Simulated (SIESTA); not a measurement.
**CuO2 under changes of volume**

One of the cells (10.870 Å³/atom); the others are scaled copies at fixed shape and fractional positions:

```xyz
6
Lattice="1.4220 -5.2453 0.0000 1.4220 5.2453 0.0000 0.0000 0.0000 4.3722" Properties=species:S:1:pos:R:3 pbc="T T T"
Cu    1.4220    3.4907    3.2791
Cu    1.4220   -3.4907    1.0930
O     1.4220   -3.0314    3.2791
O     1.4220    3.0314    1.0930
O     1.4220   -0.5401    3.2791
O     1.4220    0.5401    1.0930
```

The cell comes from a database or a generator and needn't be the stable form of this composition.

```yaml
Program: SIESTA 5.4.2
Functional: PBEsol
Potentials_or_basis: PseudoDojo 0.4 standard (PBEsol files)
Basis: DZP (energy shift 0.003 Ry; two zetas on semicore shells)
Grid_cutoff: 800 Ry
Energy_shift: 0.003 Ry
k_mesh: 10 × 10 × 6
Occupations: fermi-dirac, width 0.05 eV
Spin: no spin polarisation
```

| volume (Å³/atom) | energy over the lowest point (meV/atom) | pressure (GPa) | largest force (eV/Å) |
| --- | --- | --- | --- |
| 10.018 | ? | ? | ? |
| 10.231 | 0.00 | -0.5 | 0.549 |
| 10.444 | 3.02 | -3.9 | 0.308 |
| 10.870 | 21.43 | -9.6 | 0.384 |
| 11.083 | 35.85 | -12.0 | 0.557 |
| 11.296 | 53.30 | -14.1 | 0.718 |

Task: What does the run at 10.018 Å³/atom give?

Result: Energy over the lowest point 1.82 meV/atom; pressure 3.4 GPa; largest force 0.809 eV/Å.

Worked out: A Birch-Murnaghan fit of order 3 (a polynomial in V^(-2/3)) to the other rows has its minimum at 10.20 Å³/atom, just outside them, with B0 = V·E''(V) = 176 GPa and B' = 4.7 at fixed shape and positions, which overstates the stiffness. It gives 1.78 meV/atom at 10.018 Å³/atom, against the run's 1.82, and -dE/dV = 3.3 GPa, against 3.4.

Energies are extrapolated to zero smearing.

Caveats: short orbitals over semicore shells can move pressures by several GPa; the basis of atomic orbitals isn't converged, which shifts pressures, moduli and gaps; the run has no spin polarisation.

Time and hardware: 6 timed runs behind this (PBEsol single point; inputs of 6 atoms) took 4 to 4.7 min of wall time each (median 4.1 min), on one thread of Arm Neoverse V1. Launch command of the longest: `siesta CuO2.fdf > CuO2.out 2>&1`. The hosts were shared, so the times are rough.
